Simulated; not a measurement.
# EuPtAs (EuAsPt-type): the equilibrium volume, part 2 of 4

At what volume is EuPtAs (EuAsPt-type) free of pressure?

DFT r²SCAN, scalar-relativistic, plane waves, PAW (the target; the first runs use scalar-relativistic PBE). Earlier steps stand in the parts before.

**3. First run at r²SCAN**

Input file input.yaml:

```yaml
crystal:
  lattice:
    - [-2.1155796396, 2.1155796396, 7.551120567]
    - [2.1155796396, -2.1155796396, 7.551120567]
    - [2.1155796396, 2.1155796396, -7.551120567]
  atoms:
    - { symbol: As, position: [0.080984046, 0.080984046, 0.0] }
    - { symbol: As, position: [0.830984046, 0.330984046, 0.5] }
    - { symbol: Eu, position: [0.4999944952, 0.4999944952, 0.0], spin: 7.0 }
    - { symbol: Eu, position: [0.2499944952, 0.7499944952, 0.5], spin: 7.0 }
    - { symbol: Pt, position: [0.6660955188, 0.1660955188, 0.5] }
    - { symbol: Pt, position: [0.9160955188, 0.9160955188, 0.0] }
basis:
  ecutwfc: 500
  ecutrho_ratio: 4
kpoints:
  mp_grid: { grid: [10, 10, 10] }
hamiltonian:
  xc: r2scan
scf:
  occupations: { method: gaussian, width: 0.05 }
output:
  forces: true
  stress: true
  eigenvalues: true
  populations: true
magnetization:
  spin_polarized: true
relax:
  f_tol: 0.02
  max_steps: 40
  cell: { stress_tol: 0.2, fix: [volume] }
```

The run is started by

```bash
$ dft run input.yaml --threads 4 --pin off --max-ram 7168MiB --backend cpu --events-out ev --progress --plain --runs-dir out
```

Log:

```text
Warning: RAYON_NUM_THREADS=4 ignored (pool sized by the plan → 4); use --threads N
basis.fft_grid_basis auto: the FFT boxes are laid along the combinations [[1, 0, 1], [0, 1, 1], [0, 0, 1]] of the cell's own vectors, 4.231, 4.231 and 8.122 Å long. The dense box has 32×32×60 points. Along the cell's own vectors, as sized, it would have 60×60×60, 3.52 times as many. Of the 8 symmetry operations that the crystal satisfies within crystal.symmetry.tolerance (time reversal apart; of a slab, those that keep its plane) the dense box along the cell's own vectors carries 8, and the one as laid loses 6 of those. basis.fft_grid_basis: typed keeps the cell's own vectors: state it where this run's energies or levels are differenced outside the engine with another run's, or held beside a run that keeps those vectors.
Eu: projections on atomic orbitals take those of the free atom [Kr 4d10] 4f7 5s2 5p6 5d0 6s2, of charge +0.00 (hamiltonian.pseudopotentials.projection_atoms); the dataset's partial waves leave at most 1.0e-3 of an orbital's norm unspanned inside its sphere
Engine: dft, aarch64-unknown-linux-gnu
Pseudopotentials: kind: paw
Pseudopotential: As, paw, valence charge 15, recommended cutoff 500 eV (meta_gga), As.paw
Pseudopotential: Eu, paw, valence charge 17, recommended cutoff 500 eV (meta_gga), Eu.paw
Pseudopotential: Pt, paw, valence charge 18, recommended cutoff 500 eV (meta_gga), Pt.paw
Functional definition: r2SCAN
  parameter k0 = 0.174
  parameter k1 = 0.065
  parameter a1 = 4.9479
  exchange = r2scan_x(k0 = k0, k1 = k1, a1 = a1)
  correlation = r2scan_c
Crystal: 6 atoms, lattice volume = 135.186 Å³
Basis set: ecut = 500 eV, 3443 PW (Γ), FFT grids on a1+a3, a2+a3, a3, exchange–correlation on 128×128×240 points (64 copies of the dense FFT grid, shifted against one another)
Bands: 69, of which v1, the nominal top of the filled ones, is band 50 counted from 1 (49 counted from 0)
Symmetry: 8 space group operations
Space group: I41md (ITA 109), of the structure as read, at distance tolerance 5.1e-5 Å
Magnetic group: BNS 109.239 (UNI 899), of the structure as read, at distance tolerance 5.1e-5 Å
k-points: 102 of 1000 (time reversal used)
Non-local potential: As, projectors of the file, l = 0: 2, l = 1: 2, l = 2: 3, l = 3: 1
Non-local potential: Eu, projectors of the file, l = 0: 3, l = 1: 2, l = 2: 2, l = 3: 3
Non-local potential: Pt, projectors of the file, l = 0: 3, l = 1: 2, l = 2: 2, l = 3: 1
PAW form: soft (Blöchl's): semilocal exchange-correlation on the pseudo side does not see the compensation charge
PAW frozen core: As, regenerated for the run's functional (the file was generated under x = pbe(κ = 0.804, μ = 0.2195149727645171), c = pbe(β = 0.06672455060314922))
PAW frozen core: Eu, regenerated for the run's functional (the file was generated under x = pbe(κ = 0.804, μ = 0.2195149727645171), c = pbe(β = 0.06672455060314922))
PAW frozen core: Pt, regenerated for the run's functional (the file was generated under x = pbe(κ = 0.804, μ = 0.2195149727645171), c = pbe(β = 0.06672455060314922))
PAW one-centre angular grid: As, 590 points (default); XC on 160 Gauss nodes
PAW one-centre angular grid: Eu, 2702 points (default); XC on 160 Gauss nodes
PAW one-centre angular grid: Pt, 590 points (default); XC on 160 Gauss nodes
Initial density: superposition of atomic densities (chi_scale 0.1, normalization cell)
Starting moments: Σ|m| = 14 μB on 2 of 6 sites
Initial wavefunctions: pseudopotential atomic-orbital guess
Functional: x = r2scan, c = r2scan; τ floored in thin density (d = 2e-4 eV/Å³)
SCF iter   1: F=—  HF=-52369.040318 eV  |F-HF|=—  |Δ(HF+E_count)|=         —  Δρ=4.16e-2 (↑4.16e-2 ↓2.68e-2)  dr2=3.43e0  dr2_τ=3.30e-2  dr2_m=8.07e-1  M=13.420 μB ∫|m|=13.848 μB  β_m=1.00  ethr=3.10e-3  ⟨swp⟩=6.0  Hψ=47553  notcnv=0  defer=21
Mixer restart at iter 1: flushing history
preconditioner: auto → Kerker (q_TF=auto, 2.595 Å⁻¹)  [metal: Δε(μ)=0.004 eV  Ē_g=11.112 eV  σ=0.050 eV  W_gap=0.04  n_scr=42 (ndim 8)  ℏωp=24.7 eV  f_vac=0.000  D(μ)=11.55/eV (n_scr^D=144)]
spin=Collinear: Kerker preconditioning applied to the charge; magnetization (m = ρ↑ − ρ↓) channel mixes plain (no charge-response kernel on spin).
SCF iter   2: F=—  HF=-52369.528651 eV  |F-HF|=—  |Δ(HF+E_count)|=   4.88e-1  Δρ=1.40e-2 (↑1.40e-2 ↓1.31e-2)  dr2=9.14e-1  dr2_τ=2.40e-2  dr2_m=3.67e-3  M=13.248 μB ∫|m|=13.782 μB  β_m=1.00  ethr=3.10e-3  ⟨swp⟩=2.5  Hψ=24945  notcnv=0  defer=1270  κ⁻¹=1.0e0(r=1)
SCF iter   3: F=—  HF=-52369.867767 eV  |F-HF|=—  |Δ(HF+E_count)|=   3.39e-1  Δρ=8.10e-3 (↑8.10e-3 ↓8.06e-3)  dr2=2.96e-1  dr2_τ=3.67e-3  dr2_m=5.11e-4  M=13.238 μB ∫|m|=13.791 μB  β_m=1.00  ethr=9.14e-4  ⟨swp⟩=2.9  Hψ=21678  notcnv=0  defer=1270  κ⁻¹=7.9e-2(r=2)
SCF iter   4: F=—  HF=-52370.327431 eV  |F-HF|=—  |Δ(HF+E_count)|=         —  Δρ=7.08e-3 (↑7.08e-3 ↓4.87e-3)  dr2=1.43e-1  dr2_τ=1.37e-3  dr2_m=7.16e-3  M=13.293 μB ∫|m|=13.784 μB  β_m=1.00  ethr=2.96e-4  ⟨swp⟩=2.9  Hψ=24484  notcnv=0  defer=1301
Mixer restart at iter 4: flushing history
SCF iter   5: F=—  HF=-52370.452445 eV  |F-HF|=—  |Δ(HF+E_count)|=   1.25e-1  Δρ=6.25e-3 (↑6.25e-3 ↓2.09e-3)  dr2=7.95e-2  dr2_τ=6.85e-4  dr2_m=9.01e-3  M=13.407 μB ∫|m|=13.868 μB  β_m=1.00  ethr=5.00e-5  ⟨swp⟩=2.9  Hψ=26257  notcnv=0  defer=1386
SCF iter   6: F=—  HF=-52370.487103 eV  |F-HF|=—  |Δ(HF+E_count)|=   3.47e-2  Δρ=3.38e-3 (↑3.38e-3 ↓2.78e-3)  dr2=5.55e-2  dr2_τ=6.12e-4  dr2_m=1.99e-4  M=13.425 μB ∫|m|=13.875 μB  β_m=1.00  ethr=5.00e-5  ⟨swp⟩=2.3  Hψ=23106  notcnv=0  defer=1437  κ⁻¹=1.0e0(r=1)
SCF iter   7: F=—  HF=-52370.541834 eV  |F-HF|=—  |Δ(HF+E_count)|=   5.47e-2  Δρ=2.40e-3 (↑2.40e-3 ↓2.02e-3)  dr2=3.29e-2  dr2_τ=1.69e-4  dr2_m=8.11e-5  M=13.459 μB ∫|m|=13.896 μB  β_m=1.00  ethr=5.00e-5  ⟨swp⟩=2.6  Hψ=24488  notcnv=0  defer=1479  κ⁻¹=2.5e-1(r=2)
SCF iter   8: F=—  HF=-52370.599416 eV  |F-HF|=—  |Δ(HF+E_count)|=   5.76e-2  Δρ=1.43e-3 (↑1.43e-3 ↓1.04e-3)  dr2=1.44e-2  dr2_τ=3.78e-5  dr2_m=1.35e-4  M=13.548 μB ∫|m|=13.959 μB  β_m=1.00  ethr=3.29e-5  ⟨swp⟩=3.5  Hψ=28072  notcnv=0  defer=1513  κ⁻¹=1.7e-2(r=3)
SCF iter   9: F=—  HF=-52370.603716 eV  |F-HF|=—  |Δ(HF+E_count)|=   4.30e-3  Δρ=1.13e-3 (↑1.13e-3 ↓9.76e-4)  dr2=1.11e-2  dr2_τ=3.30e-5  dr2_m=3.78e-5  M=13.571 μB ∫|m|=13.981 μB  β_m=1.00  ethr=1.44e-5  ⟨swp⟩=2.4  Hψ=22336  notcnv=0  defer=1542  κ⁻¹=7.3e-3(r=4)
SCF iter  10: F=—  HF=-52370.605746 eV  |F-HF|=—  |Δ(HF+E_count)|=   2.03e-3  Δρ=8.84e-4 (↑8.84e-4 ↓3.75e-4)  dr2=8.63e-4  dr2_τ=1.42e-5  dr2_m=3.21e-4  M=13.584 μB ∫|m|=14.018 μB  β_m=1.00  ethr=1.11e-5  ⟨swp⟩=3.0  Hψ=26278  notcnv=0  defer=1565  κ⁻¹=1.2e-3(r=5)
SCF iter  11: F=—  HF=-52370.607907 eV  |F-HF|=—  |Δ(HF+E_count)|=   2.16e-3  Δρ=2.54e-4 (↑2.54e-4 ↓2.00e-4)  dr2=2.15e-4  dr2_τ=2.07e-6  dr2_m=8.03e-6  M=13.560 μB ∫|m|=13.998 μB  β_m=1.00  ethr=8.63e-7  ⟨swp⟩=2.3  Hψ=25770  notcnv=0  defer=1579  κ⁻¹=3.7e-4(r=6)
SCF iter  12: F=—  HF=-52370.608261 eV  |F-HF|=—  |Δ(HF+E_count)|=   3.55e-4  Δρ=3.36e-4 (↑3.36e-4 ↓1.48e-4)  dr2=2.09e-4  dr2_τ=1.02e-6  dr2_m=2.35e-5  M=13.560 μB ∫|m|=13.999 μB  β_m=1.00  ethr=2.15e-7  ⟨swp⟩=2.0  Hψ=24320  notcnv=0  defer=1579  κ⁻¹=3.3e-4(r=7)
SCF iter  13: F=—  HF=-52370.608630 eV  |F-HF|=—  |Δ(HF+E_count)|=   3.69e-4  Δρ=1.18e-4 (↑1.18e-4 ↓9.12e-5)  dr2=3.98e-5  dr2_τ=3.22e-7  dr2_m=2.20e-6  M=13.556 μB ∫|m|=13.997 μB  β_m=1.00  ethr=2.09e-7  ⟨swp⟩=2.0  Hψ=24055  notcnv=0  defer=1579  κ⁻¹=1.6e-4(r=8)
SCF iter  14: F=—  HF=-52370.608788 eV  |F-HF|=—  |Δ(HF+E_count)|=   1.57e-4  Δρ=6.41e-5 (↑6.41e-5 ↓4.90e-5)  dr2=6.50e-6  dr2_τ=9.73e-8  dr2_m=2.75e-7  M=13.553 μB ∫|m|=13.998 μB  β_m=1.00  ethr=3.98e-8  ⟨swp⟩=2.0  Hψ=22861  notcnv=0  defer=1580  κ⁻¹=2.3e-5(r=8)
SCF iter  15: F=—  HF=-52370.608836 eV  |F-HF|=—  |Δ(HF+E_count)|=   4.87e-5  Δρ=4.02e-5 (↑4.02e-5 ↓2.98e-5)  dr2=2.33e-6  dr2_τ=3.37e-8  dr2_m=6.63e-8  M=13.550 μB ∫|m|=13.998 μB  β_m=1.00  ethr=6.50e-9  ⟨swp⟩=2.0  Hψ=22787  notcnv=0  defer=1582  κ⁻¹=1.6e-5(r=8)
SCF iter  16: F=—  HF=-52370.608862 eV  |F-HF|=—  |Δ(HF+E_count)|=   2.57e-5  Δρ=3.32e-5 (↑3.32e-5 ↓1.52e-5)  dr2=1.61e-6  dr2_τ=8.32e-9  dr2_m=2.61e-7  M=13.549 μB ∫|m|=13.998 μB  β_m=1.00  ethr=2.33e-9  ⟨swp⟩=2.0  Hψ=22677  notcnv=0  defer=1583  κ⁻¹=8.5e-6(r=8)
SCF iter  17: F=—  HF=-52370.608871 eV  |F-HF|=—  |Δ(HF+E_count)|=   9.37e-6  Δρ=1.25e-5 (↑1.25e-5 ↓8.09e-6)  dr2=2.71e-7  dr2_τ=3.24e-9  dr2_m=1.80e-8  M=13.549 μB ∫|m|=13.998 μB  β_m=1.00  ethr=1.61e-9  ⟨swp⟩=2.0  Hψ=22652  notcnv=0  defer=1583  κ⁻¹=3.3e-6(r=8)
SCF iter  18: F=—  HF=-52370.608874 eV  |F-HF|=—  |Δ(HF+E_count)|=   2.87e-6  Δρ=7.19e-6 (↑7.19e-6 ↓5.80e-6)  dr2=1.09e-7  dr2_τ=1.64e-9  dr2_m=2.28e-9  M=13.549 μB ∫|m|=13.999 μB  β_m=1.00  ethr=2.71e-10  ⟨swp⟩=2.0  Hψ=22654  notcnv=0  defer=1583  κ⁻¹=6.3e-6(r=8)
SCF iter  19: F=—  HF=-52370.608876 eV  |F-HF|=—  |Δ(HF+E_count)|=   1.37e-6  Δρ=2.69e-6 (↑2.69e-6 ↓2.20e-6)  dr2=2.47e-8  dr2_τ=2.59e-10  dr2_m=1.06e-9  M=13.549 μB ∫|m|=13.999 μB  β_m=1.00  ethr=1.09e-10  ⟨swp⟩=2.0  Hψ=23493  notcnv=0  defer=1583  κ⁻¹=4.6e-6(r=8)
SCF iter  20: F=-52370.608876 eV  HF=-52370.608876 eV  |F-HF|=6.32e-9  |Δ(HF+E_count)|=   6.25e-8  Δρ=3.03e-6 (↑3.03e-6 ↓1.54e-6)  dr2=1.68e-8  dr2_τ=1.17e-10  dr2_m=1.97e-9  M=13.549 μB ∫|m|=13.999 μB  ethr=2.47e-11  ⟨swp⟩=10.0  Hψ=67956  notcnv=0
SCF 1 converged in 20 iterations: F = -52370.608876 eV  dr2 = 1.68e-8
relax step   1: F+E_penalty+E_count = -52370.60887578 eV  Δ(F+E_penalty+E_count) = +0.000e0 eV  max|allowed force component| = 2.255e-2 eV/Å  Δτ_max = 0.0000 Å  P = -1.522 GPa  Ω = 135.186 Å³  fix = [volume]  reactions: volume -1.522 GPa  (20 SCF iters, dr2 threshold 1.00e-7 eV, accepted)
[... 20 lines left out ...]
relax step   2: F+E_penalty+E_count = -52370.61086015 eV  Δ(F+E_penalty+E_count) = -1.984e-3 eV  max|allowed force component| = 1.850e-2 eV/Å  Δτ_max = 0.0060 Å  P = -1.389 GPa  Ω = 135.186 Å³  energy of the carried Pulay correction = -9.006e-18 eV  fix = [volume]  reactions: volume -1.389 GPa  (11 SCF iters, dr2 threshold 6.00e-7 eV, accepted)
[... 12 lines left out ...]
relax step   3: F+E_penalty+E_count = -52370.61086493 eV  Δ(F+E_penalty+E_count) = -4.775e-6 eV  max|allowed force component| = 1.846e-2 eV/Å  Δτ_max = 0.0000 Å  P = -1.389 GPa  Ω = 135.186 Å³  fix = [volume]  reactions: volume -1.389 GPa  stress off target by 6.42e-3 GPa on what of the cell is left free  SCF on the basis re-selected at this cell (its energy is not comparable with the rows above)  (7 SCF iters)
basis re-selected at this cell: Δ(F+E_penalty+E_count) = -4.775e-6 eV, ΔP = +0.000 GPa vs the last step (what re-selecting the basis moved, of the pressure what is left beyond the Pulay correction that the steps carried, after the strain that the cell walked since its last selection, with what the two solves' SCF thresholds leave and, on support functions, any second-order correction that the steps lacked; it is no measure of the basis error at this ecutwfc). This SCF's stress stands 6.42e-3 GPa from its target on what of the cell is left free (relax.cell.stress_tol is 2.00e-1 GPa) and its largest allowed force component is 1.85e-2 eV/Å (relax.f_tol is 2.00e-2 eV/Å): within both
SCF converged after 7 iterations
Stability not checked: this state was not tested for a lower state beside it, because the mixer in use, unlike msr1, does not test its closes by its own steps (another_mixer; see scf.mixing.algorithm and scf.lower_state_search)
Magnetization: 13.5526 μB (56.7763 up, 43.2237 down)
Absolute magnetization: 14.0008 μB (∫|ρ↑−ρ↓|, with the PAW one-centre terms)
Spin contamination: 0.1986 ħ² per cell (⟨S²⟩ above its minimum at these occupations)
Per-site moments (μB) at R_I (Å): [(-0.04100905140923072, 1.0203211641462464), (-0.041009051409230945, 1.0203211641462464), (6.740893018175056, 1.3371830633163215), (6.74089301817506, 1.3371830633163215), (-0.052808345896909706, 1.0203211641462464), (-0.05280834589691011, 1.0203211641462464)]
Free energy (F): -52370.610865 eV
Harris-Foulkes:  -52370.610865 eV  (|F-HF|=2.69e-10)
Internal energy: -52370.603667 eV  (E = F + TS)
E sigma→0 (E₀):  -52370.607266 eV
Entropy (-TS):   -0.007198 eV (-1.200 meV/atom)
Fermi energy:    14.134106 eV
--- Per-component energies (eV) ---
  E_band       = -909.646128
  E_kinetic    = 2194.740873
  E_local      = -11031.649360  (includes V_loc(G=0)·N_el)
  E_nonlocal   = 0.415441
  E_hartree    = 4873.688872
  E_xc         = -996.183397
  E_vxc        = -1304.121461  (∫ρ·V_xc dr)
  E_paw        = -35468.262128  (= ΣΔE_a)
  E_vpaw       = -595.986876  (= ΣTr[D̂ρ^β])
  E_aug_tail   = 0.000289  (compensation charges beyond the density's cutoff)
  E_vtau       = 79.576465  (kinetic-family band-sum trace: ∫τ·v_τ [+ j·A + Jᵃ·Aᵃ] dr)
  E_ewald      = -11940.537939
  E_core_change = -2.816317  (= ΣΔE_core)
  E_smearing   = -0.007198  (= −TS)
  E_closure    = 0.000000  (closes the sum)
  Σ components = -52370.610865   (vs F -52370.610865, Δ=0.00e0)
--- Forces (eV/Å), atoms counted from 1 ---
  atom   1  As    -0.00000000     0.00000000     0.01314656
  atom   2  As     0.00000000    -0.00000000     0.01314656
  atom   3  Eu    -0.00000000    -0.00000000     0.00529249
  atom   4  Eu     0.00000000     0.00000000     0.00529249
  atom   5  Pt    -0.00000000     0.00000000    -0.01847635
  atom   6  Pt     0.00000000    -0.00000000    -0.01847635
  max |Σ_I F_I| component: 7.46e-5 eV/Å
--- Stress (GPa, compression-positive) ---
       -1.385740      -0.000000       0.000000
       -0.000000      -1.385740       0.000000
        0.000000       0.000000      -1.395362
  P = ⅓ Tr σ = -1.3889 GPa (-13.889 kbar)
--- Band table (eV; the first three rows and the last of 204) ---
  k-point 0 ↑: bands = ["-86.1667", "-86.1666", "-39.8943", "-39.8922", "-39.8879", "-39.8879", "-39.6539", "-39.6539", "-28.3990", "-28.3929", "-22.1721", "-22.1710", "-22.1710", "-22.1685", "-22.1394", "-22.1393", "-22.1324", "-22.1324", "-22.1311", "-22.1298", "-6.6521", "-6.5027", "-6.5027", "-6.4905", "-6.4905", "-6.4886", "1.5662", "2.6100", "7.8452", "8.5699", "9.1815", "9.1815", "10.2555", "10.4315", "10.5289", "10.5289", "10.8512", "10.9936", "11.0216", "12.9339", "12.9339", "13.6241", "13.6241", "13.6876", "13.8033", "13.8033", "13.8227", "13.8365", "13.8870", "13.8870", "13.8961", "13.9054", "13.9497", "14.0578", "14.0578", "14.5400", "14.5400", "14.6453", "15.0065", "15.7819", "16.1488", "17.9635", "18.2692", "18.3547", "18.3547", "18.5451", "18.6209", "18.7395", "19.1432"]
[... 3 lines left out ...]
--- Relaxed structure (2 steps of the walk, 2 accepted, 1 SCFs on fresh bases) ---
  F+E_penalty+E_count = -52370.61086493 eV   max|allowed force component| = 1.846e-2 eV/Å   (the final SCF, on the basis selected at the relaxed cell)
  cell:  # Å, volume = 135.1855 Å³
    - [-2.1213959244497036, 2.1213959244497036, 7.509771132801109]
    - [2.1213959244497036, -2.1213959244497036, 7.509771132801109]
    - [2.1213959244497036, 2.1213959244497036, -7.509771132801109]
  atoms:
    - { symbol: As, position: [0.08137951396656705, 0.08137951396656705, 1.1182756413422242e-34] }
    - { symbol: As, position: [0.8313795139665672, 0.3313795139665671, 0.5000000000000001] }
    - { symbol: Eu, position: [0.49962728998934175, 0.49962728998934175, 2.633892131605925e-34] }
    - { symbol: Eu, position: [0.24962728998934175, 0.7496272899893419, 0.5000000000000001] }
    - { symbol: Pt, position: [0.6660672560440913, 0.16606725604409125, 0.5000000000000001] }
    - { symbol: Pt, position: [0.9160672560440913, 0.9160672560440913, 1.6980982201719074e-34] }
--- Löwdin populations: 6 sites ---
  site symbol       q [e]    m [muB]
     0     As     15.2344    -0.0827
     1     As     15.2344    -0.0827
     2     Eu     16.8508     6.8970
     3     Eu     16.8508     6.8970
     4     Pt     17.7466    -0.0505
     5     Pt     17.7466    -0.0505
  spilling = 0.003364 (of n_electrons = 100.000000)
```

Run time: 8.7 min. Hardware: 4 threads of Arm Neoverse V2, shared host; peak memory 2 GiB.

Relaxation path:

| step | energy from step 1 (meV/atom) | largest force component (eV/Å) | pressure (GPa) | volume (Å³/atom) |
| --- | --- | --- | --- | --- |
| 1 | 0.0 | 0.023 | -1.52 | 22.531 |
| 2 | -0.3 | 0.018 | -1.39 | 22.531 |
| 3 | -0.3 | 0.018 | -1.39 | 22.531 |

Step 1 is the start. Step 3 repeats the geometry before it on a plane-wave basis chosen anew for the final cell, which leaves the energy as it was. The run keeps the 8 symmetry operations that it found, so it can't reach a distortion that breaks them.

This gives: volume 22.531 Å³/atom, pressure -1.39 GPa, a metal on this mesh, spin moments in the atoms' spheres Eu 6.74; Pt -0.05 μB.

(Continued in part 3 of 4.)
